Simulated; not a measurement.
# CH₉N₃OSi: single points with varied inputs, part 2 of 2

Gaussian basis; the settings change from run to run. Earlier steps stand in the parts before.

**7. B97/x2c-TZVPPall**

This run has multiplicity 3, a grid of angular degree 23, relativity set to scalar, the search for lower states set to light.

Input file in.yaml:

```yaml
crystal:
  periodic: [false, false, false]
  atoms:
    - {symbol: C, position_ang: [0.212081, -0.951558, 1.938875]}
    - {symbol: O, position_ang: [0.446781, 0.207901, 1.182956]}
    - {symbol: Si, position_ang: [0.000542, 0.369152, -0.393047]}
    - {symbol: N, position_ang: [0.802627, -0.892362, -1.237056]}
    - {symbol: N, position_ang: [0.351642, 2.018940, -0.659702]}
    - {symbol: N, position_ang: [-1.633237, 0.149092, -0.826328]}
    - {symbol: H, position_ang: [0.705295, -0.840085, 2.907060]}
    - {symbol: H, position_ang: [0.607179, -1.846946, 1.445633]}
    - {symbol: H, position_ang: [-0.859648, -1.102815, 2.114677]}
    - {symbol: H, position_ang: [1.774436, -1.078791, -1.049992]}
    - {symbol: H, position_ang: [0.580470, -1.069214, -2.202848]}
    - {symbol: H, position_ang: [1.035219, 2.476259, -0.080347]}
    - {symbol: H, position_ang: [0.311099, 2.418621, -1.581387]}
    - {symbol: H, position_ang: [-2.315884, 0.857157, -0.617291]}
    - {symbol: H, position_ang: [-2.040402, -0.766150, -0.911902]}
basis:
  gaussian: {orbitals: x2c-TZVPPall, final_grid: {core_spheres: 8, valence_spheres: 7, degree: 23}}
magnetization: {spin_polarized: true, initial_magnetization: 2}
hamiltonian: {xc: {name: B97}, pseudopotentials: {relativity: scalar}}
scf: {lower_state_search: light}
```

Started as:

```console
> dft run in.yaml --threads 4 --pin off --events-out ev --progress --plain --max-ram 11315MiB
```

Output (excerpt; [...] marks lines left out):

```text
Functional definition: B97
  name "B97"
  cite "Becke, J. Chem. Phys. 107, 8554 (1997) doi:10.1063/1.475007"
[...]
      + integral(e_c_pw_opposite_spin*poly(b97_u_opposite, cos0, cos1, cos2))
1629 factors; their error is unknown
[...]
mean field -15596.95063343 eV, -573.1773637858 hartree, gradient 1.7e-5 eV, S^2 2.010922; 8 other end points of the search recorded, 0 dependent functions left out
reference -15596.95069117 eV, -573.1773659077 hartree; 30, 28 occupied and 293, 295 virtual orbitals, 1629 factors
Total energy: -15596.95069117 eV, -573.1773659077 hartree
Relativity: scalar
```

It took 40 s on 4 threads of Arm Neoverse V2, shared host; peak memory 1.8 GiB.

⟨S²⟩ 2.011.

**8. CAM-B3LYP/aug-pcseg-2**

Options: D3(BJ) with three-body dispersion, the search for lower states set to full.

in.yaml: that of step 7 with these lines changed.

```diff
@@ -19,5 +19,4 @@
 basis:
-  gaussian: {orbitals: x2c-TZVPPall, final_grid: {core_spheres: 8, valence_spheres: 7, degree: 23}}
-magnetization: {spin_polarized: true, initial_magnetization: 2}
-hamiltonian: {xc: {name: B97}, pseudopotentials: {relativity: scalar}}
-scf: {lower_state_search: light}
+  gaussian: {orbitals: aug-pcseg-2}
+hamiltonian: {xc: {name: CAM-B3LYP}, dispersion: d3bjatm}
+scf: {lower_state_search: full}
```

Launched as before.

Output (excerpt; [...] marks lines left out):

```text
Functional definition: CAM-B3LYP
  name "CAM-B3LYP"
  cite "Yanai, Tew & Handy, Chem. Phys. Lett. 393, 51 (2004) doi:10.1016/j.cplett.2004.06.011"
  cite "Iikura, Tsuneda, Yanai & Hirao, J. Chem. Phys. 115, 3540 (2001) doi:10.1063/1.1383587"
  cite "Becke, Phys. Rev. A 38, 3098 (1988) doi:10.1103/PhysRevA.38.3098"
  cite "Lee, Yang & Parr, Phys. Rev. B 37, 785 (1988) doi:10.1103/PhysRevB.37.785"
  cite "Vosko, Wilk & Nusair, Can. J. Phys. 58, 1200 (1980) doi:10.1139/p80-159"
[...]
  # Exact exchange under (alpha + beta erf(omega r))/r, Becke's under what is left of 1/r.
[...]
1848 factors; their error is unknown
896 factors; integrals over basis functions are off by at most 2.0e-5 eV
[...]
mean field -15583.59965007 eV, -572.6867241968 hartree, gradient 6.0e-5 eV, S^2 0.000000; 0 other end points of the search recorded, 0 dependent functions left out
reference -15583.59982662 eV, -572.6867306850 hartree; 29, 29 occupied and 458, 458 virtual orbitals, 1848 factors
Total energy: -15583.86069176 eV, -572.6963173019 hartree
```

Run time: 15 s. Hardware: 4 threads of Arm Neoverse V2, shared host; peak memory 2.5 GiB.

**9. LC-wPBE/6-31++G****

Set apart from the defaults: multiplicity 3.

in.yaml: that of step 8 with these lines changed.

```diff
@@ -19,4 +19,5 @@
 basis:
-  gaussian: {orbitals: aug-pcseg-2}
-hamiltonian: {xc: {name: CAM-B3LYP}, dispersion: d3bjatm}
-scf: {lower_state_search: full}
+  gaussian: {orbitals: "6-31++G**"}
+magnetization: {spin_polarized: true, initial_magnetization: 2}
+hamiltonian: {xc: {name: LC-wPBE}}
+output: {forces: true}
```

The command is unchanged.

Output (excerpt; [...] marks lines left out):

```text
Functional definition: LC-wPBE
  name "LC-wPBE"
  cite "Vydrov & Scuseria, J. Chem. Phys. 125, 234109 (2006) doi:10.1063/1.2409292"
  cite "Heyd & Scuseria, J. Chem. Phys. 120, 7274 (2004) doi:10.1063/1.1668634"
  cite "Ernzerhof & Perdew, J. Chem. Phys. 109, 3313 (1998) doi:10.1063/1.476928"
  cite "Perdew, Burke & Ernzerhof, Phys. Rev. Lett. 77, 3865 (1996) doi:10.1103/PhysRevLett.77.3865"
  parent pbe
[...]
1747 factors; their error is unknown
633 factors; integrals over basis functions are off by at most 1.6e-5 eV
[...]
mean field -15569.32457483 eV, -572.1621248579 hartree, gradient 2.9e-5 eV, S^2 2.005954; 4 other end points of the search recorded, 0 dependent functions left out
[...]
reference -15569.32457485 eV, -572.1621248585 hartree; 30, 28 occupied and 142, 144 virtual orbitals, 1747 factors
Total energy: -15569.32457485 eV, -572.1621248585 hartree
[...]
Atom 5 at    -1.633237     0.149092    -0.826328 Å, force     0.343131     0.508589     0.266901 eV/Å
Atom 6 at     0.705295    -0.840085     2.907060 Å, force     0.002973     0.045255    -0.053255 eV/Å
Atom 7 at     0.607179    -1.846946     1.445633 Å, force     0.024128     0.064510    -0.005443 eV/Å
Atom 8 at    -0.859648    -1.102815     2.114677 Å, force     0.021133     0.073686    -0.027141 eV/Å
Atom 9 at     1.774436    -1.078791    -1.049992 Å, force     0.232568    -0.053174     0.054728 eV/Å
Atom 10 at     0.580470    -1.069214    -2.202848 Å, force    -0.076515     0.002698    -0.262304 eV/Å
Atom 11 at     1.035219     2.476259    -0.080347 Å, force     0.969703     1.153471     1.019158 eV/Å
Atom 12 at     0.311099     2.418621    -1.581387 Å, force    -0.330251     1.173610    -1.837580 eV/Å
Atom 13 at    -2.315884     0.857157    -0.617291 Å, force    -0.246763     0.112580    -0.077225 eV/Å
Atom 14 at    -2.040402    -0.766150    -0.911902 Å, force    -0.007966    -0.195211    -0.076871 eV/Å
Dipole moment:    -0.444743    -1.298976     0.515966 e Å
```

Wall time 7.5 s (4 threads of Arm Neoverse V2, shared host); peak memory 0.49 GiB.

Largest force 4.586 eV/Å, dipole 7.05 D, ⟨S²⟩ 2.006.

**10. wB97/cc-pVTZ**

Options: charge +1, multiplicity 2, atoms shaken by 0.15 Å, relativity set to scalar.

Input file in.yaml:

```yaml
crystal:
  periodic: [false, false, false]
  atoms:
    - {symbol: C, position_ang: [0.078898, -1.011964, 1.792407]}
    - {symbol: O, position_ang: [0.736651, -0.002958, 0.999543]}
    - {symbol: Si, position_ang: [-0.532850, 0.337153, -0.285524]}
    - {symbol: N, position_ang: [0.781365, -0.830745, -1.183122]}
    - {symbol: N, position_ang: [0.426779, 2.145205, -0.705669]}
    - {symbol: N, position_ang: [-1.518309, 0.095124, -0.715037]}
    - {symbol: H, position_ang: [0.755160, -0.857873, 2.832266]}
    - {symbol: H, position_ang: [0.763660, -1.923204, 1.567789]}
    - {symbol: H, position_ang: [-0.946005, -1.306388, 2.201401]}
    - {symbol: H, position_ang: [1.530827, -0.998213, -0.998436]}
    - {symbol: H, position_ang: [0.611139, -1.066418, -2.230957]}
    - {symbol: H, position_ang: [1.190674, 2.427234, -0.148061]}
    - {symbol: H, position_ang: [0.268415, 2.200468, -1.508928]}
    - {symbol: H, position_ang: [-2.342023, 1.106441, -0.546314]}
    - {symbol: H, position_ang: [-2.013649, -0.675876, -0.965753]}
basis:
  gaussian: {orbitals: cc-pVTZ}
total_charge: 1
magnetization: {spin_polarized: true, initial_magnetization: 1}
hamiltonian: {xc: {name: wB97}, pseudopotentials: {relativity: scalar}}
```

Launched as before.

Output (excerpt; [...] marks lines left out):

```text
Functional definition: wB97
  name "wB97"
  cite "Chai & Head-Gordon, J. Chem. Phys. 128, 084106 (2008) doi:10.1063/1.2834918"
  cite "Becke, J. Chem. Phys. 107, 8554 (1997) doi:10.1063/1.475007"
[...]
  # The coefficients of nought are those of the uniform gas.
[...]
      + integral(e_c_pw_opposite_spin*poly(b97_u_opposite, 1, cos1, cos2, cos3, cos4))
1671 factors; their error is unknown
521 factors; integrals over basis functions are off by at most 2.2e-5 eV
[...]
mean field -15567.89579289 eV, -572.1096180901 hartree, gradient 3.9e-5 eV, S^2 0.770265; 4 other end points of the search recorded, 0 dependent functions left out
reference -15567.89578135 eV, -572.1096176658 hartree; 29, 28 occupied and 281, 282 virtual orbitals, 1671 factors
Total energy: -15567.89578135 eV, -572.1096176658 hartree
Relativity: scalar
```

Run time: 46 s. Hardware: 4 threads of Arm Neoverse V2, shared host; peak memory 1.7 GiB.

⟨S²⟩ 0.770.

**11. The runs in one table**

| level | charge | multiplicity | geometry | functions | energy (eV) | time |
| --- | --- | --- | --- | --- | --- | --- |
| B97M-V/def2-mTZVP | 0 | 3 | relaxed, point charge | 149 | -15577.773 | 91 s |
| wB97X/def2-mTZVPP | 0 | 1 | relaxed | 187 | -15583.357 | 15 s |
| SVWN5/cc-pVDZ | 0 | 1 | relaxed | 133 | -15487.971 | 0.75 s |
| B97/6-31G* | 0 | 1 | relaxed | 112 | -15577.296 | 3 s |
| wB97M-V/def2-SVP | -1 | 2 | relaxed | 133 | -15566.435 | 22 s |
| B97/x2c-TZVPPall | 0 | 3 | relaxed | 323 | -15596.951 | 40 s |
| CAM-B3LYP/aug-pcseg-2 | 0 | 1 | relaxed | 487 | -15583.861 | 15 s |
| LC-wPBE/6-31++G** | 0 | 3 | relaxed | 172 | -15569.325 | 7.5 s |
| wB97/cc-pVTZ | 1 | 2 | shaken | 310 | -15567.896 | 46 s |

**12. Outcome**

What follows sums up all 2 parts.

| quantity | value |
| --- | --- |
| runs | 9 |
| quickest | SVWN5/cc-pVDZ, 0.75 s |
| slowest | B97M-V/def2-mTZVP, 91 s |
| spread of total energies, same state and geometry | 95.9 eV |

What this shows: B97M-V/def2-mTZVP took 121 times as long as SVWN5/cc-pVDZ. The jobs differ in tasks and options as well as level. The totals spread over 96 eV; they can't be compared across methods or bases. At the PBE0-D4/def2-TZVP geometry and in the same state, the sound runs without point charges leave forces up to 0.64 eV/Å (B97/6-31G*).
